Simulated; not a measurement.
# O on a Si(100) slab cut from the P6_3/mmc phase: a line through an energy map, part 3 of 4

One line of a two-coordinate grid on O on a Si(100) slab cut from the P6_3/mmc phase (8 atoms of substrate and one adsorbate in a 1 × 1 cell): position of O9 along the second surface vector, from above Si7 is varied, at position of O9 along the first surface vector, from above Si7 = 0.500.

DFT PBE+D3(BJ), scalar-relativistic, plane waves, PAW. The steps go on from the part before.

## 6. Point (3/6, 3/6) of the map's two axes

input.yaml

```yaml
crystal:
  lattice:
    - [3.8155170162, 0.0, 0.0]
    - [0.0, 6.3129357571, 0.0]
    - [0.0, 0.0, 21.2318711493]
  atoms:
    - { symbol: Si, position: [0.0, 0.9369021391, 0.188396019] }
    - { symbol: Si, position: [0.0, 0.5630978609, 0.188396019] }
    - { symbol: Si, position: [0.5, 0.4369021391, 0.240272977] }
    - { symbol: Si, position: [0.5, 0.0630978609, 0.240272977] }
    - { symbol: Si, position: [0.5, 0.9332664458, 0.3446595289] }
    - { symbol: Si, position: [0.5, 0.5667335542, 0.3446595289] }
    - { symbol: Si, position: [0.0, 0.4266292824, 0.3877129383] }
    - { symbol: Si, position: [0.0, 0.0733707176, 0.3877129383] }
    - { symbol: O, position: [0.5, 0.9266292824, 0.4913307488], spin: 2.0 }
basis:
  ecutwfc: 420
kpoints:
  mp_grid: { grid: [7, 4, 1] }
hamiltonian:
  xc: pbe
  pseudopotentials: { kind: paw, paw: { folder: soft_1 } }
  dispersion: d3bj
scf:
  occupations: { method: gaussian, width: 0.05 }
output:
  forces: true
  eigenvalues: true
  populations: true
  write_density: true
  write_potential: true
  elf: true
  volumetric_format: npy
magnetization:
  spin_polarized: true
efield:
  axis: 3
  dipole_correction: true
  ramp_width: 0.04
```

Launch:

```console
$ dft run input.yaml --threads 1 --pin off --max-ram 3072MiB --backend cpu --events-out ev --progress --plain --runs-dir out
```

Log:

```text
[... 51 lines left out ...]
SCF 1 converged in 22 iterations: F = -5647.396966 eV  dr2 = 2.27e-8
WARN: The output density's exchange-correlation potential varies sharply where the density is thin. Do not read a vacuum level from v_tot or v_xc, or from such a field of the output density. On a cell that repeats whose density bears no net charge and no dipole along the vacuum's axis use v_es (v_loc + v_h of the components); under efield.dipole_correction with no amplitude use v_es + v_field, which holds any external_charges[].barrier, or the levels of the report's work_function block, which leave it out; under a non-zero efield.amplitude the vacuum is tilted and has no level; on a cell that repeats and bears such a dipole with no correction it is tilted too, and efield.dipole_correction with no amplitude gives each side of its ramp a level where efield: is served; in a cell that repeats whose density bears a net charge (total_charge, or a fill off its count) it is curved and has none; of a slab under crystal.periodic whose density bears no net charge use v_es, which has a level on each side, short of where the two are joined; of another it falls or rises all the way out and has none; of a slab beside external_charges read slab_vacuum_level instead, which it has where they leave it neutral. The grid or the basis barely resolves most such structure, and the values can differ between equally converged runs; as a rule a tighter scf.convergence.dr2_threshold does not remove it. Where the density itself ripples (under the LDA too) a higher basis.ecutwfc lessens it. The files hold the spikes' plane waves up to the density's cutoff. Files: v_tot_of_output_density and the like, and their columns of v_z.tsv (output.write_potential); v_xc_of_output_density and the like, and their columns of v_comp_z.tsv (output.write_potential_components). Measured: with its Gaussian average of σ = 0.25 Å subtracted twice, the exchange-correlation potential is over 0.1 eV at 99 of the grid points where the equally averaged density (valence and model cores) is under 1e-3 e/Å³, and 0.267 eV at the most among them, at an averaged density of 9.2e-4 e/Å³. The input density's (outcome.potential() and, of a run that writes arrays, v_tot and v_xc) is over 0.1 eV, so measured, at 118 points of its own thin density, 0.397 eV at the most. See output.write_potential in the manual, Limitations
this state was not tested for a lower state beside it, because the mixer in use, unlike msr1, does not test its closes by its own steps (another_mixer; see scf.mixing.algorithm and scf.lower_state_search)
SCF converged after 22 iterations
Magnetization: 1.4598 μB (19.7299 up, 18.2701 down)
Absolute magnetization: 2.0993 μB (∫|ρ↑−ρ↓|, with the PAW one-centre terms)
Spin contamination: 0.2975 ħ² per cell (⟨S²⟩ above its minimum at these occupations)
Per-site moments (μB) at R_I (Å): [(-0.009432421501138528, 0.9662894392582477), (-0.02981531029480115, 0.9662894392582477), (0.00221623159719303, 0.9662894392582477), (-0.005225702075192542, 0.9662894392582477), (0.01100449133531998, 0.9458234923736633), (-0.00628220542771102, 0.9458234923736633), (0.052902144416365204, 0.9199156829064458), (-0.032085067257127474, 0.9199156829064458), (1.4998707400486044, 1.2605032507622351)]
Free energy (F): -5647.396966 eV
Harris-Foulkes:  -5647.396966 eV  (|F-HF|=1.06e-8)
Internal energy: -5647.393326 eV  (E = F + TS)
E sigma→0 (E₀):  -5647.395146 eV
Entropy (-TS):   -0.003639 eV (-0.404 meV/atom)
Fermi energy:    -1.946888 eV
Dipole field:    D = -0.099418 V/Å  (p = -0.280981 e·Å, saw-weighted, corrected)
Work function:   Φ+ = 6.8601 eV   Φ− = 4.7493 eV
Levels:          The Fermi level and band energies are counted from a zero that moves with the ramp; work functions are not
--- Per-component energies (eV) ---
  E_band       = -266.429483
  E_kinetic    = 477.774137
  E_local      = -8424.311271  (includes V_loc(G=0)·N_el)
  E_nonlocal   = 236.029218
  E_hartree    = 3980.498780
  E_xc         = -515.672606
  E_vxc        = -462.674413  (∫ρ·V_xc dr)
  E_paw        = -4252.511520  (= ΣΔE_a)
  E_vpaw       = -52.845538  (= ΣTr[D̂ρ^β])
  E_aug_tail   = 0.001020  (compensation charges beyond the density's cutoff)
  E_efield     = 0.013967  (sawtooth field / dipole correction)
  E_vefield    = -1.404250  (∫n·V_field dr)
  E_ewald      = 2852.967227
  E_disp       = -2.182279  (pairwise vdW)
  E_smearing   = -0.003639  (= −TS)
  E_closure    = 0.000000  (closes the sum)
  Σ components = -5647.396966   (vs F -5647.396966, Δ=0.00e0)
--- Forces (eV/Å), atoms counted from 1 ---
  atom   1  Si     0.00000000    -0.67989899     0.60742095
  atom   2  Si     0.00000000     0.68866720     0.55799027
  atom   3  Si     0.00000000    -0.06469749    -0.61163442
  atom   4  Si     0.00000000     0.02864143    -0.65325310
  atom   5  Si     0.00000000    -0.13238107     0.15848111
  atom   6  Si     0.00000000     0.02196511     0.12522579
  atom   7  Si     0.00000000     0.34677377     0.06200538
  atom   8  Si     0.00000000    -0.49520733     0.88193370
  atom   9  O      0.00000000     0.28612486    -1.12814970
  max |Σ_I F_I| component: 2.00e-5 eV/Å
--- Band table (eV; the first three rows and the last of 24) ---
  k-point 0 ↑: bands = ["-19.1381", "-13.5943", "-12.2653", "-11.2245", "-9.8172", "-9.1972", "-8.7502", "-6.2336", "-5.7829", "-4.8023", "-4.7282", "-4.3996", "-4.3055", "-3.5748", "-3.3779", "-2.9541", "-2.9238", "-2.7469", "-2.0181", "-1.7253", "-1.3930", "-0.6497", "-0.1732", "0.4736", "1.1542", "1.1604", "1.2160", "1.4311", "1.5380"]
  k-point 1 ↑: bands = ["-19.1380", "-13.3927", "-12.0752", "-11.8902", "-10.6099", "-8.3668", "-7.8477", "-6.4133", "-5.6896", "-4.8185", "-4.6480", "-4.3167", "-4.0627", "-3.7653", "-3.4221", "-3.3195", "-3.3015", "-2.8204", "-2.3623", "-1.9671", "-1.3578", "-0.4881", "-0.2181", "-0.0078", "0.5309", "1.0459", "1.3237", "1.6690", "2.1314"]
  k-point 2 ↑: bands = ["-19.1379", "-12.8565", "-12.7406", "-11.5580", "-11.4319", "-7.5008", "-7.3803", "-5.9746", "-5.9397", "-5.0206", "-4.5876", "-4.2438", "-4.0793", "-3.9864", "-3.8595", "-3.3778", "-2.9947", "-2.9400", "-2.8498", "-2.6807", "-1.0907", "-0.5550", "0.0176", "0.1516", "0.3594", "0.6973", "1.2567", "1.4245", "2.5668"]
  k-point 11 ↓: bands = ["-16.5013", "-11.3981", "-11.3699", "-10.6203", "-10.2154", "-8.9430", "-8.9287", "-8.2037", "-8.1978", "-4.9641", "-4.8513", "-4.3863", "-4.3557", "-4.0659", "-3.9772", "-3.0466", "-2.5078", "-2.2456", "-2.1330", "-1.6772", "-1.5367", "-0.8404", "-0.1353", "0.0282", "0.5073", "0.5649", "1.4868", "1.7796", "2.8846"]
--- Löwdin populations: 9 sites ---
  site symbol       q [e]    m [muB]
     0     Si      3.9779    -0.0166
     1     Si      3.9796    -0.0980
     2     Si      3.9301     0.0053
     3     Si      3.9401    -0.0118
     4     Si      3.8919     0.0158
     5     Si      3.9120    -0.0238
     6     Si      3.8372     0.1969
     7     Si      3.7886    -0.1726
     8      O      6.2916     1.5626
  spilling = 0.011869 (of n_electrons = 38.000000)
```

It took 35 s on 1 thread of Intel Xeon 6975P-C (Granite Rapids), shared host; peak memory 0.74 GiB.

Read from this run: work function 6.86 eV (top face), 4.75 eV (bottom face); dipole along +c -0.281 e·Å per cell.

Plane-averaged electrostatic potential energy of an electron across the slab, counted from the Fermi level:

z (Å), V (eV) and a bar:
```
     0.00       4.75 ##########################
     0.29       4.75 ##########################
     0.59       4.74 ##########################
     0.88       4.74 ##########################
     1.18       4.73 ##########################
     1.77       4.64 ##########################
     2.06       4.52 ##########################
     2.36       4.26 #########################
     2.65       3.72 ########################
     2.95       2.59 ######################
     3.24       0.22 ##################
     3.54      -3.42 ############
     3.83      -5.13 #########
     4.42      -7.84 ####
     4.72      -7.68 ####
     5.01      -6.10 #######
     5.31      -5.14 #########
     5.60      -3.17 ############
     5.90       0.26 ##################
     6.19       1.48 ####################
     6.49       0.40 ##################
     7.08      -5.74 ########
     7.37      -7.30 #####
     7.67      -9.99 
     7.96      -9.30 #
     8.26      -6.62 ######
     8.55      -5.03 #########
     8.85      -1.74 ###############
     9.14       1.92 #####################
     9.73       4.60 ##########################
    10.03       3.98 #########################
    10.32       3.51 ########################
    10.62       3.94 #########################
    10.91       5.21 ###########################
    11.21       6.45 #############################
    11.50       6.72 ##############################
    11.80       6.81 ##############################
    12.39       6.85 ##############################
    12.68       6.86 ##############################
    12.98       6.86 ##############################
    13.27       6.86 ##############################
    13.56       6.86 ##############################
    13.86       6.86 ##############################
    14.15       6.86 ##############################
    14.45       6.86 ##############################
    15.04       6.86 ##############################
    15.33       6.86 ##############################
    15.63       6.86 ##############################
    15.92       6.86 ##############################
    16.22       6.86 ##############################
```

Per atom:

```tsv
atom	moment in the atom's sphere (μB)	Löwdin electrons
Si1	-0.01	3.98
Si2	-0.03	3.98
Si3	0.00	3.93
Si4	-0.01	3.94
Si5	0.01	3.89
Si6	-0.01	3.91
Si7	0.05	3.84
Si8	-0.03	3.79
O9	1.50	6.29
```

The Löwdin counts miss 0.45 of the 38 electrons, which the atomic orbitals do not span, so they are no charges.

Density in a lattice plane of the grid's cell (edges 6.31 and 21.23 Å, at 0.500 of the third edge), which holds Si and O.

Values in e/Å³, 12 rows by 6 columns:
```
0.00 0.00 0.00 0.00 0.00 0.00
0.00 0.00 0.00 0.00 0.00 0.00
0.00 0.00 0.00 0.00 0.00 0.00
0.00 0.00 0.00 0.00 0.00 0.00
0.00 0.00 0.00 0.00 0.00 0.00
3.23 0.03 0.00 0.00 0.02 1.85
0.10 0.03 0.03 0.08 0.05 0.06
0.27 0.10 0.10 0.27 0.45 0.45
0.26 0.45 0.45 0.25 0.10 0.10
0.09 0.05 0.05 0.09 0.04 0.04
0.00 0.00 0.00 0.00 0.00 0.00
0.00 0.00 0.00 0.00 0.00 0.00
```
Columns run along the first of these edges and rows up along the second, over one cell in 6 and 12 even steps from the bottom left corner. Atoms in the plane (fractional): Si at (0.44, 0.24), Si at (0.06, 0.24), Si at (0.93, 0.34), Si at (0.57, 0.34), O at (0.93, 0.49).

ELF in the same plane.

Values, 12 rows by 6 columns:
```
0.00 0.00 0.00 0.00 0.00 0.00
0.00 0.00 0.00 0.00 0.00 0.00
0.00 0.00 0.00 0.00 0.00 0.00
0.00 0.00 0.00 0.00 0.00 0.00
0.03 0.02 0.00 0.00 0.00 0.01
0.90 0.40 0.00 0.00 0.28 0.89
0.16 0.04 0.05 0.29 0.12 0.08
0.37 0.20 0.20 0.37 0.76 0.76
0.38 0.78 0.78 0.38 0.23 0.23
0.28 0.13 0.13 0.28 0.05 0.05
0.00 0.00 0.00 0.01 0.00 0.00
0.00 0.00 0.00 0.00 0.00 0.00
```
Columns run along the first of these edges and rows up along the second, over one cell in 6 and 12 even steps from the bottom left corner. Atoms in the plane (fractional): Si at (0.44, 0.24), Si at (0.06, 0.24), Si at (0.93, 0.34), Si at (0.57, 0.34), O at (0.93, 0.49).

Both are smooth fields of the valence electrons: close to the nuclei they are not physical.

Spin density (up less down) in a lattice plane of the grid's cell (edges 6.31 and 21.23 Å, at 0.500 of the third edge), which holds Si and O.

Ten even steps from '0' (0.00 e/Å³) to '9' (0.89 e/Å³):
```
00000000
00000000
00000000
00000000
00000000
00000000
00000000
00000000
00000000
00000009
00000000
00000000
00000000
00000000
00000000
00000000
00000000
00000000
00000000
00000000
```
Columns run along the first of these edges and rows up along the second, over one cell in 8 and 20 even steps from the bottom left corner. Atoms in the plane (fractional): Si at (0.44, 0.24), Si at (0.06, 0.24), Si at (0.93, 0.34), Si at (0.57, 0.34), O at (0.93, 0.49).

The highest ELF values outside the cores: 0.96 on the Si–Si line, 1.2 Å from Si; 0.92 beside O, off the lines to its neighbours, 0.7 Å from O; 0.90 beside Si, off the lines to its neighbours, 1.1 Å from Si.

## 7. Grid point (3/6, 4/6) of the map's two axes

Changes to input.yaml since step 6:

```diff
@@ -14,3 +14,3 @@
     - { symbol: Si, position: [0.0, 0.0733707176, 0.3877129383] }
-    - { symbol: O, position: [0.5, 0.9266292824, 0.4913307488], spin: 2.0 }
+    - { symbol: O, position: [0.5, 1.093295949, 0.4913307488], spin: 2.0 }
 basis:
@@ -29,6 +29,2 @@
   populations: true
-  write_density: true
-  write_potential: true
-  elf: true
-  volumetric_format: npy
 magnetization:
```

Launch:

```console
$ dft run input.yaml --threads 1 --pin off --max-ram 3072MiB --backend cpu --events-out ev --progress --plain --runs-dir out
```

Log:

```text
[... 58 lines left out ...]
SCF 1 converged in 29 iterations: F = -5647.546443 eV  dr2 = 2.71e-8
this state was not tested for a lower state beside it, because the mixer in use, unlike msr1, does not test its closes by its own steps (another_mixer; see scf.mixing.algorithm and scf.lower_state_search)
SCF converged after 29 iterations
Magnetization: 1.3824 μB (19.6912 up, 18.3088 down)
Absolute magnetization: 2.0639 μB (∫|ρ↑−ρ↓|, with the PAW one-centre terms)
Spin contamination: 0.2952 ħ² per cell (⟨S²⟩ above its minimum at these occupations)
Per-site moments (μB) at R_I (Å): [(-0.008596508512573079, 0.9662894392582477), (-0.03353988219629261, 0.9662894392582477), (0.0024117510441568173, 0.9662894392582477), (-0.007311880340504216, 0.9662894392582477), (0.014503752214675678, 0.9458234923736633), (-0.005442819835048472, 0.9458234923736633), (0.05983670487766543, 0.9199156829064458), (-0.03972568412858448, 0.9199156829064458), (1.4185678130983863, 1.202305876734817)]
Free energy (F): -5647.546443 eV
Harris-Foulkes:  -5647.546443 eV  (|F-HF|=2.08e-8)
Internal energy: -5647.543939 eV  (E = F + TS)
E sigma→0 (E₀):  -5647.545191 eV
Entropy (-TS):   -0.002504 eV (-0.278 meV/atom)
Fermi energy:    -1.965257 eV
Dipole field:    D = -0.101780 V/Å  (p = -0.287657 e·Å, saw-weighted, corrected)
Work function:   Φ+ = 6.9177 eV   Φ− = 4.7568 eV
Levels:          The Fermi level and band energies are counted from a zero that moves with the ramp; work functions are not
--- Per-component energies (eV) ---
  E_band       = -267.074526
  E_kinetic    = 477.908670
  E_local      = -8441.892883  (includes V_loc(G=0)·N_el)
  E_nonlocal   = 235.902884
  E_hartree    = 3989.008668
  E_xc         = -515.818409
  E_vxc        = -462.878271  (∫ρ·V_xc dr)
  E_paw        = -4252.386709  (= ΣΔE_a)
  E_vpaw       = -52.693392  (= ΣTr[D̂ρ^β])
  E_aug_tail   = 0.001015  (compensation charges beyond the density's cutoff)
  E_efield     = 0.014639  (sawtooth field / dipole correction)
  E_vefield    = -1.436934  (∫n·V_field dr)
  E_ewald      = 2861.902101
  E_disp       = -2.183915  (pairwise vdW)
  E_smearing   = -0.002504  (= −TS)
  E_closure    = -0.000000  (closes the sum)
  Σ components = -5647.546443   (vs F -5647.546443, Δ=0.00e0)
--- Forces (eV/Å), atoms counted from 1 ---
  atom   1  Si     0.00000000    -0.63625712     0.58258639
  atom   2  Si     0.00000000     0.64808961     0.54165995
  atom   3  Si     0.00000000    -0.07009796    -0.60321521
  atom   4  Si     0.00000000     0.05916307    -0.60585561
  atom   5  Si     0.00000000    -0.17408926     0.06097605
  atom   6  Si     0.00000000     0.06746885     0.10901779
  atom   7  Si     0.00000000     0.19674274     0.07834935
  atom   8  Si     0.00000000    -0.03704169     1.17568081
  atom   9  O      0.00000000    -0.05397557    -1.33921096
  max |Σ_I F_I| component: 1.14e-5 eV/Å
--- Band table (eV; the first three rows and the last of 24) ---
  k-point 0 ↑: bands = ["-19.0841", "-13.6102", "-12.2782", "-11.2521", "-9.8429", "-9.1721", "-8.7736", "-6.2325", "-5.8067", "-4.8104", "-4.7588", "-4.3421", "-4.2481", "-3.5824", "-3.3996", "-3.0362", "-2.9803", "-2.6577", "-2.0424", "-1.7318", "-1.3414", "-0.6779", "-0.1638", "0.4776", "1.1336", "1.1856", "1.2156", "1.3765", "1.5172"]
  k-point 1 ↑: bands = ["-19.0840", "-13.4084", "-12.0848", "-11.9154", "-10.6261", "-8.3664", "-7.8652", "-6.4344", "-5.6664", "-4.7970", "-4.6662", "-4.2727", "-4.1021", "-3.7736", "-3.4294", "-3.3236", "-3.2703", "-2.8766", "-2.3834", "-1.9334", "-1.3293", "-0.5179", "-0.2317", "-0.0619", "0.5607", "1.0251", "1.3089", "1.7008", "2.0658"]
  k-point 2 ↑: bands = ["-19.0839", "-12.8567", "-12.7751", "-11.5569", "-11.4624", "-7.4976", "-7.4105", "-6.0104", "-5.9483", "-4.8369", "-4.5804", "-4.2630", "-4.1969", "-3.9617", "-3.8798", "-3.4347", "-2.9985", "-2.9682", "-2.8273", "-2.6642", "-1.0248", "-0.5695", "-0.0351", "0.1381", "0.3635", "0.6154", "1.2485", "1.4242", "2.5818"]
  k-point 11 ↓: bands = ["-16.5967", "-11.4283", "-11.3826", "-10.6264", "-10.2424", "-8.9706", "-8.9428", "-8.2312", "-8.2150", "-4.9996", "-4.8690", "-4.4142", "-4.3853", "-4.0882", "-4.0113", "-3.1448", "-2.5206", "-2.3071", "-2.2060", "-1.7220", "-1.5185", "-0.7860", "-0.0542", "-0.0234", "0.4233", "0.5388", "1.4558", "1.7997", "2.8454"]
--- Löwdin populations: 9 sites ---
  site symbol       q [e]    m [muB]
     0     Si      3.9804    -0.0152
     1     Si      3.9803    -0.1111
     2     Si      3.9259     0.0093
     3     Si      3.9373    -0.0165
     4     Si      3.9070     0.0300
     5     Si      3.9317    -0.0223
     6     Si      3.8147     0.2128
     7     Si      3.7586    -0.1933
     8      O      6.3116     1.4888
  spilling = 0.011913 (of n_electrons = 38.000000)
```

Wall time 38 s (1 thread of Intel Xeon 6975P-C (Granite Rapids), shared host); peak memory 0.74 GiB.

This gives work function 6.92 eV (top face), 4.76 eV (bottom face); dipole along +c -0.288 e·Å per cell.

(Continued in part 4 of 4.)
